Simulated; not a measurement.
# MnNiO2 (P4/mmm): band structure with PBEsol

Aim: the band structure of MnNiO2 with PBEsol.

Program: an electronic-structure code. These are calculated values, not measurements. Logs are shortened: lines on timing, memory, paths and dates and some standing lists are left out, and cuts for length are marked.

### Step 1. The crystal as given

The structure is tetragonal, space group P4/mmm (No. 123). The conventional cell has a = 3.094 Å, b = 3.094 Å, c = 4.374 Å, α = 90.00°, β = 90.00°, γ = 90.00°. Around Ni (site symmetry 4/mmm) lie 6 O at 2.19 Å. Mn (site symmetry 4/mmm) has 6 O at 2.19 Å as nearest neighbours. O (site symmetry 4/mmm) is surrounded by 2 Ni at 2.19 Å and 4 Mn at 2.19 Å. Around O (site symmetry 4/mmm) lie 2 Mn at 2.19 Å and 4 Ni at 2.19 Å.

The cell comes from a database or a generator and needn't be the stable form of this composition.

### Step 2. Band structure, PBEsol, collinear spin, ferromagnetic start

input.yaml

```yaml
crystal:
  lattice:
    - [3.094437, 0.0, 0.0]
    - [0.0, 3.094437, 0.0]
    - [0.0, 0.0, 4.374087]
  atoms:
    - { symbol: Ni, position: [0.0, 0.0, 0.0], spin: 1.0 }
    - { symbol: Mn, position: [0.5, 0.5, 0.5], spin: 4.0 }
    - { symbol: O, position: [0.0, 0.0, 0.5] }
    - { symbol: O, position: [0.5, 0.5, 0.0] }
hamiltonian:
  xc: pbesol
  pseudopotentials: { kind: paw }
magnetization:
  spin_polarized: true
kpoints:
  mp_grid: { grid: [9, 9, 6] }
  band_path:
    path:
      - [[0.0, 0.0, 0.0], [0.0, 0.5, 0.0], [0.5, 0.5, 0.0], [0.0, 0.0, 0.0], [0.0, 0.0, 0.5], [0.0, 0.5, 0.5], [0.5, 0.5, 0.5], [0.0, 0.0, 0.5]]
      - [[0.0, 0.5, 0.0], [0.0, 0.5, 0.5]]
      - [[0.5, 0.5, 0.0], [0.5, 0.5, 0.5]]
    npoints: 14
scf:
  occupations: { method: fermi_dirac, width: 0.05 }
  n_extra_bands: 10
output:
  forces: true
  stress: true
  eigenvalues: true
  fatbands: true
```

Potentials or basis: built-in PAW.

Started as:

```sh
$ dft run input.yaml --threads 2 --pin off --max-ram 5632MiB --backend cpu --events-out ev --progress --plain --runs-dir out
```

Standard output:

```text
Warning: RAYON_NUM_THREADS=2 ignored (pool sized by the plan → 2); use --threads N
scf.n_extra_bands = 10 over 23 filled bands (N_el = 45.0): the run solves 33 bands
Engine: dft, aarch64-unknown-linux-gnu
Pseudopotentials: kind: paw
Pseudopotential: Ni, paw, valence charge 18, recommended cutoff 420 eV (normal), Ni.paw
Pseudopotential: Mn, paw, valence charge 15, recommended cutoff 420 eV (normal), Mn.paw
Pseudopotential: O, paw, valence charge 6, recommended cutoff 420 eV (normal), O.paw
Functional definition: PBEsol
  exchange = pbesol_x
  correlation = pbesol_c
Crystal: 4 atoms, lattice volume = 41.884 Å³
Basis set: ecut = 420 eV, 823 PW (Γ), exchange–correlation on 48×48×60 points (8 copies of the dense FFT grid, shifted against one another)
Bands: 33, of which v1, the nominal top of the filled ones, is band 23 counted from 1 (22 counted from 0)
Symmetry: 16 space group operations
Space group: P4/mmm (ITA 123), of the structure as read, at distance tolerance 3.5e-5 Å
Magnetic group: BNS 123.339 (UNI 999), of the structure as read, at distance tolerance 3.5e-5 Å
k-points: 60 of 486
Non-local potential: Ni, projectors of the file, l = 0: 3, l = 1: 2, l = 2: 3, l = 3: 1
Non-local potential: Mn, projectors of the file, l = 0: 3, l = 1: 2, l = 2: 3, l = 3: 1
Non-local potential: O, projectors of the file, l = 0: 2, l = 1: 2, l = 2: 1
PAW form: soft (Blöchl's): semilocal exchange-correlation on the pseudo side does not see the compensation charge
PAW frozen core: Ni, regenerated for the run's functional, and the local potential with it (the file was generated under x = pbe(κ = 0.804, μ = 0.2195149727645171), c = pbe(β = 0.06672455060314922))
PAW frozen core: Mn, regenerated for the run's functional, and the local potential with it (the file was generated under x = pbe(κ = 0.804, μ = 0.2195149727645171), c = pbe(β = 0.06672455060314922))
PAW frozen core: O, regenerated for the run's functional, and the local potential with it (the file was generated under x = pbe(κ = 0.804, μ = 0.2195149727645171), c = pbe(β = 0.06672455060314922))
PAW one-centre angular grid: Ni, 590 points (default); XC on 64 Gauss nodes
PAW one-centre angular grid: Mn, 590 points (default); XC on 64 Gauss nodes
PAW one-centre angular grid: O, 110 points (default); XC on 64 Gauss nodes
Initial density: superposition of atomic densities (chi_scale 0.1, normalization cell, long waves kept (reshape's long-wave potential 0.02 eV rms))
Starting moments: Σ|m| = 5 μB on 2 of 4 sites
Initial wavefunctions: pseudopotential atomic-orbital guess
Functional: x = pbesol(κ = 0.804, μ = 0.12345679012345678), c = pbesol(β = 0.046)
[... 27 lines left out ...]
SCF iter  22: F=—  HF=-10793.698242 eV  |F-HF|=—  |Δ(HF+E_count)|=   7.81e-9  Δρ=4.08e-6 (↑4.08e-6 ↓2.63e-6)  dr2=7.01e-9  dr2_m=1.80e-9  M=6.255 μB ∫|m|=6.264 μB  β_m=0.76  ethr=2.56e-10  ⟨swp⟩=2.0  Hψ=4756  notcnv=0  defer=204
SCF iter  23: F=—  HF=-10793.698242 eV  |F-HF|=—  |Δ(HF+E_count)|=   8.59e-9  Δρ=1.28e-5 (↑5.67e-6 ↓1.28e-5)  dr2=1.05e-7  dr2_m=1.31e-8  M=6.255 μB ∫|m|=6.264 μB  β_m=0.76  ethr=1.56e-11  ⟨swp⟩=2.0  Hψ=6717  notcnv=0  defer=204
SCF iter  24: F=-10793.698242 eV  HF=-10793.698242 eV  |F-HF|=1.02e-9  |Δ(HF+E_count)|=   5.54e-9  Δρ=1.12e-6 (↑1.12e-6 ↓9.53e-7)  dr2=1.57e-9  dr2_m=3.44e-11  M=6.255 μB ∫|m|=6.264 μB  ethr=1.56e-11  ⟨swp⟩=5.8  Hψ=15440  notcnv=0
SCF 1 converged in 24 iterations: F = -10793.698242 eV  dr2 = 1.57e-9
NSCF: frozen V_eff on 129 k-points
SCF converged after 24 iterations
Magnetization: 6.2554 μB (25.6277 up, 19.3723 down)
Absolute magnetization: 6.2645 μB (∫|ρ↑−ρ↓|, with the PAW one-centre terms)
Spin contamination: 0.0295 ħ² per cell (⟨S²⟩ above its minimum at these occupations)
Per-site moments (μB) at R_I (Å): [(1.4216313194258667, 0.9021554437500001), (3.8824552480109564, 0.9021554437500001), (0.20625793065219433, 0.9021554437500001), (0.23635779492778186, 0.9021554437500001)]
Free energy (F): -10793.698242 eV
Harris-Foulkes:  -10793.698242 eV  (|F-HF|=1.02e-9)
Internal energy: -10793.677669 eV  (E = F + TS)
E sigma→0 (E₀):  -10793.687955 eV
Entropy (-TS):   -0.020573 eV (-5.143 meV/atom)
Fermi energy:    12.873810 eV
--- Per-component energies (eV) ---
  E_band       = -614.956580
  E_kinetic    = 921.114943
  E_local      = -6444.572977  (includes V_loc(G=0)·N_el)
  E_nonlocal   = 997.850077
  E_hartree    = 2627.137975
  E_xc         = -335.732016
  E_vxc        = -431.751286  (∫ρ·V_xc dr)
  E_paw        = -3182.046398  (= ΣΔE_a)
  E_vpaw       = -911.878968  (= ΣTr[D̂ρ^β])
  E_aug_tail   = 0.005060  (compensation charges beyond the density's cutoff)
  E_ewald      = -5377.871846
  E_core_change = 0.437515  (= ΣΔE_core)
  E_smearing   = -0.020573  (= −TS)
  E_closure    = -0.000000  (closes the sum)
  Σ components = -10793.698242   (vs F -10793.698242, Δ=0.00e0)
--- Forces (eV/Å), atoms counted from 1 ---
  atom   1  Ni    -0.00000000     0.00000000     0.00000000
  atom   2  Mn     0.00000000    -0.00000000    -0.00000000
  atom   3  O      0.00000000     0.00000000     0.00000000
  atom   4  O     -0.00000000    -0.00000000    -0.00000000
  max |Σ_I F_I| component: 1.29e-28 eV/Å
--- Stress (GPa, compression-positive) ---
      -14.131531       0.000000       0.000000
        0.000000     -14.131531       0.000000
        0.000000       0.000000     -16.758246
  P = ⅓ Tr σ = -15.0071 GPa (-150.071 kbar)
--- Band table (eV; the first three rows and the last of 120) ---
  k-point 0 ↑: bands = ["-90.9398", "-68.5979", "-51.4907", "-51.4907", "-51.4689", "-37.4548", "-37.4548", "-37.4538", "-7.0607", "-5.9054", "6.1861", "8.4563", "8.4563", "8.9081", "9.6306", "9.6336", "9.6336", "9.9567", "9.9567", "10.0539", "10.1112", "10.2659", "10.4950", "10.9169", "11.1290", "11.1290", "13.0132", "18.0434", "21.6150", "23.7875", "27.2919", "27.2919", "28.2762"]
  k-point 1 ↑: bands = ["-90.9398", "-68.5979", "-51.4907", "-51.4907", "-51.4689", "-37.4548", "-37.4548", "-37.4540", "-6.9828", "-5.9537", "6.0975", "8.4510", "8.4510", "8.4940", "8.9425", "9.2522", "9.2522", "10.0722", "10.2268", "10.3623", "10.3623", "10.4758", "10.6930", "11.1442", "11.1677", "11.1677", "13.7373", "18.1126", "21.7385", "23.8980", "27.1090", "27.2388", "27.2388"]
  k-point 2 ↑: bands = ["-90.9398", "-68.5979", "-51.4907", "-51.4907", "-51.4690", "-37.4548", "-37.4548", "-37.4545", "-6.7883", "-6.0897", "6.0596", "7.2466", "8.4721", "8.4721", "8.8537", "8.8537", "9.0184", "10.1154", "10.1415", "10.4310", "10.7981", "10.7981", "10.9707", "11.2270", "11.2270", "11.4373", "15.2961", "17.9080", "22.5452", "24.2406", "25.8213", "27.1932", "27.1932"]
  k-point 59 ↓: bands = ["-89.1822", "-64.0115", "-49.7799", "-49.7700", "-49.7700", "-32.9889", "-32.9888", "-32.9700", "-5.7003", "-5.1721", "7.0801", "7.1678", "7.2722", "7.5379", "7.9774", "8.0895", "11.8983", "11.9130", "12.2936", "12.9264", "13.5727", "14.2475", "14.2923", "14.9636", "15.1891", "15.7859", "20.1226", "22.0089", "22.4557", "22.6033", "22.6844", "22.8135", "24.9810"]
```

Run time: 20 s. Hardware: 2 threads of Arm Neoverse V2, shared host; peak memory 0.47 GiB.

What came out:

- Free energy: -10793.6982 eV
- Pressure: -15.0 GPa
- Band gap on the k mesh: none (metal or under the smearing width)
- Net moment: 6.26 μB per cell
- Absolute moment: 6.26 μB per cell
- Site moments: Ni +1.42; Mn +3.88; O +0.21, +0.24 μB

Stress tensor (GPa, compression positive):
```
-14.13   0.00   0.00
  0.00 -14.13   0.00
  0.00   0.00 -16.76
```

Levels at the corners of the path, in eV from the Fermi level:
Spin up:
```
point  band 22  band 23  band 24  band 25  band 26  band 27  band 28  band 29  band 30  band 31
    Γ    -2.61    -2.38    -1.96    -1.74    -1.74     0.14     5.17     8.74    10.91    14.42
    X    -1.51    -1.51    -1.50    -0.24     0.44     5.35     5.62     9.07     9.43     9.62
    M    -2.00    -1.86    -1.76    -1.76    -1.57     4.60     5.76     8.73     8.73    10.92
    Γ    -2.61    -2.38    -1.96    -1.74    -1.74     0.14     5.17     8.74    10.91    14.42
    Z    -1.88    -1.81    -1.64    -1.64    -1.34     3.75     4.26    11.64    11.67    11.87
    R    -1.52    -0.19    -0.11     0.50     0.63     4.19     4.31     8.01     8.59    12.13
    A    -1.91    -1.90    -1.57    -1.41    -0.66     6.66     7.91     8.91     8.91     9.17
    Z    -1.88    -1.81    -1.64    -1.64    -1.34     3.75     4.26    11.64    11.67    11.87
    X    -1.51    -1.51    -1.50    -0.24     0.44     5.35     5.62     9.07     9.43     9.62
    R    -1.52    -0.19    -0.11     0.50     0.63     4.19     4.31     8.01     8.59    12.13
    M    -2.00    -1.86    -1.76    -1.76    -1.57     4.60     5.76     8.73     8.73    10.92
    A    -1.91    -1.90    -1.57    -1.41    -0.66     6.66     7.91     8.91     8.91     9.17
```
Spin down:
```tsv
point	band 16	band 17	band 18	band 19	band 20	band 21	band 22	band 23	band 24	band 25
Γ	-2.80	-2.10	-1.19	-1.19	-0.41	-0.36	-0.02	0.79	1.50	1.66
X	-4.28	-1.01	-0.69	-0.64	-0.02	1.60	1.61	1.66	1.76	2.15
M	-3.83	-2.00	-2.00	-0.58	-0.20	0.01	1.19	1.19	1.87	2.01
Γ	-2.80	-2.10	-1.19	-1.19	-0.41	-0.36	-0.02	0.79	1.50	1.66
Z	-3.38	-1.94	-0.70	-0.70	-0.39	-0.20	0.09	1.46	1.86	1.93
R	-4.38	-0.74	-0.68	-0.58	1.43	1.53	1.91	2.03	2.18	3.65
A	-4.87	-0.98	-0.98	-0.58	0.02	0.62	1.36	1.36	2.04	2.34
Z	-3.38	-1.94	-0.70	-0.70	-0.39	-0.20	0.09	1.46	1.86	1.93
X	-4.28	-1.01	-0.69	-0.64	-0.02	1.60	1.61	1.66	1.76	2.15
R	-4.38	-0.74	-0.68	-0.58	1.43	1.53	1.91	2.03	2.18	3.65
M	-3.83	-2.00	-2.00	-0.58	-0.20	0.01	1.19	1.19	1.87	2.01
A	-4.87	-0.98	-0.98	-0.58	0.02	0.62	1.36	1.36	2.04	2.34
```

Caveat: the pressure holds a Pulay correction of +0.7 GPa for the finite cutoff; semilocal functionals often make such compounds metallic where correlation or magnetic order opens a gap, which also shifts bond lengths; only a ferromagnetic start was run, and an antiferromagnetic order may lie lower in energy; the PAW data sets come from PBE, with cores solved anew for the run's functional, which leaves a small shift of forces and pressure. With open d or f shells a metallic result of PBEsol can be an artefact of self-interaction; +U or a hybrid may open a gap.
